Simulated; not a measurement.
# Nb3Cr: which structure is lowest, part 2 of 4

2 trial structures of Nb3Cr are relaxed, then compared.

DFT PBE, scalar-relativistic, plane waves, PAW.

**5. Quick check of gap, pressure and forces (candidate B)**

Contents of input.yaml:

```yaml
crystal:
  lattice:
    - [4.2180203848, 0.0, 0.0]
    - [0.0, 4.2180203848, 0.0]
    - [0.0, 0.0, 4.2180203848]
  atoms:
    - { symbol: Nb, position: [0.5, 0.0, 0.0] }
    - { symbol: Nb, position: [0.0, 0.5, 0.0] }
    - { symbol: Nb, position: [0.0, 0.0, 0.5] }
    - { symbol: Cr, position: [0.0, 0.0, 0.0], spin: 3.0 }
basis:
  ecutwfc: 420
kpoints:
  mp_grid: { grid: [4, 4, 4] }
hamiltonian:
  xc: pbe
scf:
  occupations: { method: gaussian, width: 0.1 }
  lower_state_search: "off"
output:
  forces: true
  stress: true
  eigenvalues: true
  populations: true
magnetization:
  spin_polarized: true
```

Command:

```sh
> dft run input.yaml --threads 1 --pin off --max-ram 2560MiB --backend cpu --events-out ev --progress --plain --runs-dir out
```

Log, shortened:

```text
Warning: RAYON_NUM_THREADS=1 ignored (pool sized by the plan → 1); use --threads N
[...]
Pseudopotentials: kind: paw
Pseudopotential: Nb, paw, valence charge 13, recommended cutoff 420 eV (normal), Nb.paw
Pseudopotential: Cr, paw, valence charge 14, recommended cutoff 420 eV (normal), Cr.paw
Functional definition: PBE
[...]
Crystal: 4 atoms, lattice volume = 75.046 Å³
Basis set: ecut = 420 eV, 1419 PW (Γ), exchange–correlation on 60×60×60 points (8 copies of the dense FFT grid, shifted against one another)
[...]
WARN: the starting moments were not kept: the SCF closed with an absolute magnetisation of 2.8e-6 μB, where they sum to 3 μB in size (1 site). That is at most 0.1 of that sum. Measured as dr2_m measures the in/out step, that magnetisation stands 3.7e-12 eV from none, at or under the [...]
  atom   3  Nb     0.00000000     0.00000000     0.00000000
  atom   4  Cr    -0.00000000     0.00000000     0.00000000
[...]
--- Stress (GPa, compression-positive) ---
       40.671651       0.000000       0.000000
        0.000000      40.671651       0.000000
       -0.000000       0.000000      40.671651
  P = ⅓ Tr σ = 40.6717 GPa (406.717 kbar)
--- Band table (eV; the first three rows and the last of 20) ---
[...]
--- Löwdin populations: 4 sites ---
  site symbol       q [e]    m [muB]
     0     Nb     12.9406    -0.0000
     1     Nb     12.9406    -0.0000
     2     Nb     12.9406    -0.0000
     3     Cr     14.0126    -0.0000
  spilling = 0.003125 (of n_electrons = 53.000000)
```

Run time: 3 s. Hardware: 1 thread of Intel Xeon 6975P-C (Granite Rapids), shared host; peak memory 0.38 GiB.

By site:

```tsv
atom	Löwdin electrons
Nb1	12.94
Nb2	12.94
Nb3	12.94
Cr4	14.01
```

The Löwdin counts miss 0.17 of the 53 electrons, which the atomic orbitals do not span, so they are no charges.

The probe gives pressure 40.7 GPa, largest force 0.00 eV/Å, gap on this mesh none (metal). With stress or forces this large, a rough relaxation on a coarse mesh goes ahead of the careful one.

[end of part 2 of 4]
